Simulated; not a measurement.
# C₃H₁₂InP: a spread of methods and bases, part 2 of 2

Gaussian basis; the settings change from run to run. The steps go on from the part before.

## 7. BHLYP/def2-TZVP

Options: unrestricted orbitals, atoms shaken by 0.03 Å, a point charge of 1.00 e beside it, D4 dispersion.

The input, in.yaml:

```yaml
crystal:
  periodic: [false, false, false]
  atoms:
    - {symbol: C, position_ang: [-0.609956, 0.359804, -1.735857]}
    - {symbol: P, position_ang: [0.034338, -0.094782, -0.032798]}
    - {symbol: C, position_ang: [1.786861, 0.511603, -0.105932]}
    - {symbol: C, position_ang: [0.131546, -1.826767, -0.022138]}
    - {symbol: In, position_ang: [-1.381604, 1.032806, 1.927939]}
    - {symbol: H, position_ang: [-0.643645, 1.427977, -1.806025]}
    - {symbol: H, position_ang: [0.030855, -0.049905, -2.533062]}
    - {symbol: H, position_ang: [-1.665831, -0.053281, -1.794390]}
    - {symbol: H, position_ang: [2.245124, 0.255036, 0.842605]}
    - {symbol: H, position_ang: [1.804241, 1.625867, -0.229791]}
    - {symbol: H, position_ang: [2.298291, 0.082844, -0.947655]}
    - {symbol: H, position_ang: [-0.899740, -2.290732, -0.052889]}
    - {symbol: H, position_ang: [0.697195, -2.264030, -0.843486]}
    - {symbol: H, position_ang: [0.627586, -2.131686, 0.939710]}
    - {symbol: H, position_ang: [-1.219323, 2.689416, 1.505666]}
    - {symbol: H, position_ang: [-2.925792, 0.294752, 1.595908]}
    - {symbol: H, position_ang: [-0.424189, 0.406217, 3.259258]}
basis:
  gaussian: {orbitals: def2-TZVP, point_charges: [{charge: 1.00, position_ang: [6.321, -0.694, -0.420]}]}
magnetization: {spin_polarized: true, initial_magnetization: 0}
hamiltonian: {xc: {name: BHLYP}, dispersion: d4}
output: {forces: true}
```

Launch:

```bash
> dft run in.yaml --threads 4 --pin off --events-out ev --progress --plain --max-ram 11315MiB
```

The log of the run (excerpt; [...] marks lines left out):

```text
Functional definition: BHLYP
  name "BHLYP"
  cite "Becke, J. Chem. Phys. 98, 1372 (1993) doi:10.1063/1.464304"
  cite "Becke, Phys. Rev. A 38, 3098 (1988) doi:10.1103/PhysRevA.38.3098"
  cite "Lee, Yang & Parr, Phys. Rev. B 37, 785 (1988) doi:10.1103/PhysRevB.37.785"
[...]
2033 factors; their error is unknown
[...]
mean field -17766.03079538 eV, -652.8895894821 hartree, gradient 1.3e-5 eV, S^2 0.000000; 0 other end points of the search recorded, 0 dependent functions left out
[...]
reference -17766.03104851 eV, -652.8895987845 hartree; 33, 33 occupied and 219, 219 virtual orbitals, 2033 factors
Total energy: -17766.57912780 eV, -652.9097403266 hartree
Atom 0 at    -0.609956     0.359804    -1.735857 Å, force    -0.632309    -1.454042     0.766337 eV/Å
Atom 1 at     0.034338    -0.094782    -0.032798 Å, force    -0.182954     2.660596    -1.360848 eV/Å
[...]
Atom 7 at    -1.665831    -0.053281    -1.794390 Å, force     1.506490     0.608544    -0.142311 eV/Å
Atom 8 at     2.245124     0.255036     0.842605 Å, force     0.198149     0.043274    -0.103893 eV/Å
Atom 9 at     1.804241     1.625867    -0.229791 Å, force    -0.172282    -1.201503     0.261568 eV/Å
Atom 10 at     2.298291     0.082844    -0.947655 Å, force     0.297578    -0.296188    -0.216019 eV/Å
Atom 11 at    -0.899740    -2.290732    -0.052889 Å, force     1.298841     0.692083     0.201041 eV/Å
Atom 12 at     0.697195    -2.264030    -0.843486 Å, force    -0.026955     0.147390     0.042123 eV/Å
Atom 13 at     0.627586    -2.131686     0.939710 Å, force    -0.687808     0.154670    -0.996371 eV/Å
Atom 14 at    -1.219323     2.689416     1.505666 Å, force     0.132617     0.164853    -0.092996 eV/Å
Atom 15 at    -2.925792     0.294752     1.595908 Å, force     0.160983    -0.019102     0.008801 eV/Å
Atom 16 at    -0.424189     0.406217     3.259258 Å, force    -0.066732     0.057352    -0.165159 eV/Å
Dipole moment:     0.323338    -0.486718    -0.856489 e Å
```

Run time: 12 s. Hardware: 4 threads of Arm Neoverse V2, shared host; peak memory 1.1 GiB.

Largest force 2.994 eV/Å, dipole 4.98 D, ⟨S²⟩ 0.000.

## 8. wB97M-V/def2-SVPD

This run has charge +1, multiplicity 2, density fitting with def2-universal-jkfit, the search for lower states set to light.

The input, in.yaml:

```yaml
crystal:
  periodic: [false, false, false]
  atoms:
    - {symbol: C, position_ang: [-0.603600, 0.351476, -1.706599]}
    - {symbol: P, position_ang: [0.032459, -0.024326, -0.045344]}
    - {symbol: C, position_ang: [1.768056, 0.512863, -0.112483]}
    - {symbol: C, position_ang: [0.139340, -1.839105, -0.020721]}
    - {symbol: In, position_ang: [-1.382342, 1.033388, 1.950833]}
    - {symbol: H, position_ang: [-0.622907, 1.433629, -1.846203]}
    - {symbol: H, position_ang: [0.011209, -0.103921, -2.486608]}
    - {symbol: H, position_ang: [-1.626875, -0.018277, -1.790277]}
    - {symbol: H, position_ang: [2.261183, 0.248031, 0.824209]}
    - {symbol: H, position_ang: [1.802824, 1.598510, -0.217434]}
    - {symbol: H, position_ang: [2.301736, 0.050685, -0.946330]}
    - {symbol: H, position_ang: [-0.867393, -2.257777, -0.066994]}
    - {symbol: H, position_ang: [0.729104, -2.220077, -0.857888]}
    - {symbol: H, position_ang: [0.595098, -2.158287, 0.918012]}
    - {symbol: H, position_ang: [-1.202932, 2.707593, 1.517669]}
    - {symbol: H, position_ang: [-2.901958, 0.260005, 1.611488]}
    - {symbol: H, position_ang: [-0.433002, 0.425581, 3.274659]}
basis:
  gaussian: {orbitals: def2-SVPD, fitting: {mean_field: def2-universal-jkfit}}
total_charge: 1
magnetization: {spin_polarized: true, initial_magnetization: 1}
hamiltonian: {xc: {name: wB97M-V}}
scf: {lower_state_search: light}
```

The command is unchanged.

The log of the run (excerpt; [...] marks lines left out):

```text
Functional definition: wB97M-V
  name "wB97M-V"
  cite "Mardirossian & Head-Gordon, J. Chem. Phys. 144, 214110 (2016) doi:10.1063/1.4952647"
  cite "Becke, J. Chem. Phys. 107, 8554 (1997) doi:10.1063/1.475007"
  cite "Vydrov & Van Voorhis, J. Chem. Phys. 133, 244103 (2010) doi:10.1063/1.3521275"
  # Of w^i u^j: cxij and so on, Table III.
[...]
  gx(w, u) = 1 - cx + cx01*u + cx10*w
  gss(w, u) = css00 + css04*u^4 + css10*w + css20*w^2 + css43*w^4*u^3
  gos(w, u) = cos00 + cos10*w + (cos20 + cos21*u)*w^2 + (cos60 + cos61*u)*w^6
[...]
      + integral(e_c_pw_mod_opposite_spin*gos(b97_w_opposite, b97_u_opposite)) + vv10(b, c)
787 factors; integrals over basis functions are off by at most 3.6e-1 eV
787 factors; integrals over basis functions are off by at most 9.6e-5 eV
[...]
mean field -17750.05952651 eV, -652.3026561768 hartree, gradient 3.9e-6 eV, S^2 0.762586; 4 other end points of the search recorded, 0 dependent functions left out
reference -17750.05960197 eV, -652.3026589499 hartree; 33, 32 occupied and 179, 180 virtual orbitals, 787 factors
Total energy: -17750.05960197 eV, -652.3026589499 hartree
```

Wall time 76 s (4 threads of Arm Neoverse V2, shared host); peak memory 1.3 GiB.

⟨S²⟩ 0.763.

## 9. rPW86-PBE/def2-mTZVPP

Set apart from the defaults: multiplicity 3, restricted open-shell orbitals, rVV10 dispersion.

Edit in.yaml of step 8 so:

```diff
@@ -21,6 +21,5 @@
 basis:
-  gaussian: {orbitals: def2-SVPD, fitting: {mean_field: def2-universal-jkfit}}
-total_charge: 1
-magnetization: {spin_polarized: true, initial_magnetization: 1}
-hamiltonian: {xc: {name: wB97M-V}}
-scf: {lower_state_search: light}
+  gaussian: {orbitals: def2-mTZVPP}
+magnetization: {spin_polarized: false, initial_magnetization: 2}
+hamiltonian: {xc: {name: rPW86-PBE}, dispersion: rvv10}
+output: {forces: true}
```

Same command.

The log of the run (excerpt; [...] marks lines left out):

```text
Functional definition: rPW86-PBE+rVV10
  name "rPW86-PBE+rVV10"
  cite "Murray, Lee & Langreth, J. Chem. Theory Comput. 5, 2754 (2009) doi:10.1021/ct900365q"
  cite "Perdew, Burke & Ernzerhof, Phys. Rev. Lett. 77, 3865 (1996) doi:10.1103/PhysRevLett.77.3865"
  cite "Vydrov & Van Voorhis, J. Chem. Phys. 133, 244103 (2010) doi:10.1063/1.3521275"
  cite "Sabatini, Gorni & de Gironcoli, Phys. Rev. B 87, 041108(R) (2013) doi:10.1103/PhysRevB.87.041108"
  parent "pbe"
[...]
1859 factors; their error is unknown
[...]
mean field -17781.02246604 eV, -653.4405232171 hartree, gradient 3.4e-6 eV, S^2 2.000000; 21 other end points of the search recorded, 0 dependent functions left out
[...]
reference -17781.02264008 eV, -653.4405296130 hartree; 34, 32 occupied and 146, 148 virtual orbitals, 1859 factors
Total energy: -17781.02264008 eV, -653.4405296130 hartree
[...]
Atom 7 at    -1.626875    -0.018277    -1.790277 Å, force    -0.263766    -0.096962    -0.006908 eV/Å
Atom 8 at     2.261183     0.248031     0.824209 Å, force     0.159526    -0.067500     0.255844 eV/Å
Atom 9 at     1.802824     1.598510    -0.217434 Å, force     0.001054     0.278105    -0.023903 eV/Å
Atom 10 at     2.301736     0.050685    -0.946330 Å, force     0.024768    -0.117650    -0.131897 eV/Å
Atom 11 at    -0.867393    -2.257777    -0.066994 Å, force    -0.259745    -0.098398    -0.008734 eV/Å
Atom 12 at     0.729104    -2.220077    -0.857888 Å, force     0.113783     0.012230    -0.136168 eV/Å
Atom 13 at     0.595098    -2.158287     0.918012 Å, force     0.128126    -0.110890     0.256333 eV/Å
Atom 14 at    -1.202932     2.707593     1.517669 Å, force     0.712832     0.325486    -0.150695 eV/Å
Atom 15 at    -2.901958     0.260005     1.611488 Å, force    -0.060110    -0.787054    -0.107056 eV/Å
Atom 16 at    -0.433002     0.425581     3.274659 Å, force     0.027539     0.000522     0.501895 eV/Å
Dipole moment:     0.971133    -0.725481    -1.363034 e Å
```

Wall time 1.9 min (4 threads of Arm Neoverse V2, shared host).

Largest force 2.086 eV/Å, dipole 8.76 D.

## 10. B2GP-PLYP/def2-SVP

Options: a point charge of 0.50 e beside it.

Edit in.yaml of step 9 so:

```diff
@@ -21,5 +21,4 @@
 basis:
-  gaussian: {orbitals: def2-mTZVPP}
-magnetization: {spin_polarized: false, initial_magnetization: 2}
-hamiltonian: {xc: {name: rPW86-PBE}, dispersion: rvv10}
+  gaussian: {orbitals: def2-SVP, point_charges: [{charge: 0.50, position_ang: [5.199, 0.815, -0.272]}]}
+hamiltonian: {xc: {name: B2GP-PLYP}}
 output: {forces: true}
```

Launched as before.

The log of the run (excerpt; [...] marks lines left out):

```text
Functional definition: B2GP-PLYP
  name "B2GP-PLYP"
  cite "Karton, Tarnopolsky, Lamère, Schatz & Martin, J. Phys. Chem. A 112, 12868 (2008) doi:10.1021/jp801805p"
  cite "Becke, Phys. Rev. A 38, 3098 (1988) doi:10.1103/PhysRevA.38.3098"
  cite "Lee, Yang & Parr, Phys. Rev. B 37, 785 (1988) doi:10.1103/PhysRevB.37.785"
[...]
1561 factors; integrals over basis functions are off by at most 1.1e-3 eV
[...]
mean field -17736.32786465 eV, -651.7980269111 hartree, gradient 4.1e-6 eV, S^2 0.000000; 0 other end points of the search recorded, 0 dependent functions left out
12 core orbitals not correlated: weight in the atoms' cores, before any rotation towards them, 1.000 or more for the frozen orbitals, at most 0.000 for the correlated occupied ones
reference -17736.32802784 eV, -651.7980329083 hartree; 21, 21 occupied and 113, 113 virtual orbitals, 1561 factors
[...]
Atom 7 at    -1.626875    -0.018277    -1.790277 Å, force    -0.183771    -0.069002    -0.011286 eV/Å
Atom 8 at     2.261183     0.248031     0.824209 Å, force     0.053495    -0.076017     0.246551 eV/Å
Atom 9 at     1.802824     1.598510    -0.217434 Å, force    -0.026757     0.233741    -0.028569 eV/Å
Atom 10 at     2.301736     0.050685    -0.946330 Å, force     0.087713    -0.129941    -0.240290 eV/Å
Atom 11 at    -0.867393    -2.257777    -0.066994 Å, force    -0.178629    -0.074790    -0.009621 eV/Å
Atom 12 at     0.729104    -2.220077    -0.857888 Å, force     0.088993    -0.097155    -0.165077 eV/Å
Atom 13 at     0.595098    -2.158287     0.918012 Å, force     0.067532    -0.090185     0.182403 eV/Å
Atom 14 at    -1.202932     2.707593     1.517669 Å, force     0.041955     0.053666    -0.033072 eV/Å
Atom 15 at    -2.901958     0.260005     1.611488 Å, force    -0.004144    -0.028432    -0.030494 eV/Å
Atom 16 at    -0.433002     0.425581     3.274659 Å, force     0.072297    -0.027798     0.028676 eV/Å
Dipole moment:     0.431693    -0.516939    -0.900631 e Å
```

Run time: 9 s. Hardware: 4 threads of Arm Neoverse V2, shared host.

Largest force 0.412 eV/Å, dipole 5.40 D.

## 11. All runs side by side

| level | charge | multiplicity | geometry | functions | energy (eV) | time |
| --- | --- | --- | --- | --- | --- | --- |
| RPA/def2-TZVPP | 0 | 1 | shaken | 353 | -17716.986 | 14 s |
| SPW92/def2-mTZVP | 0 | 1 | relaxed | 151 | -17694.889 | 2.1 s |
| SPW92/x2c-TZVPPall | 0 | 3 | relaxed | 363 | -172420.972 | 51 s |
| B3LYP5/def2-TZVPD | 0 | 3 | relaxed | 318 | -17782.315 | 6.7 min |
| B3LYP5/def2-SVP | 0 | 1 | relaxed | 146 | -17759.677 | 3.9 s |
| BHLYP/def2-TZVP | 0 | 1 | shaken, point charge | 252 | -17766.579 | 12 s |
| wB97M-V/def2-SVPD | 1 | 2 | relaxed | 212 | -17750.060 | 76 s |
| rPW86-PBE/def2-mTZVPP | 0 | 3 | relaxed | 180 | -17781.023 | 1.9 min |
| B2GP-PLYP/def2-SVP | 0 | 1 | relaxed, point charge | 146 | -17743.987 | 9 s |

## 12. Results

This closing draws on all 2 parts.

| quantity | value |
| --- | --- |
| runs | 9 |
| quickest | SPW92/def2-mTZVP, 2.1 s |
| slowest | B3LYP5/def2-TZVPD, 6.7 min |
| spread of total energies, same state and geometry | 64.8 eV |

Run time spans a factor of 187, from SPW92/def2-mTZVP to B3LYP5/def2-TZVPD. The jobs differ in tasks and options as well as level. The totals spread over 65 eV; they can't be compared across methods or bases. At the PBE0-D4/def2-TZVP geometry and in the same state, the sound runs without point charges leave forces up to 0.38 eV/Å (SPW92/def2-mTZVP).
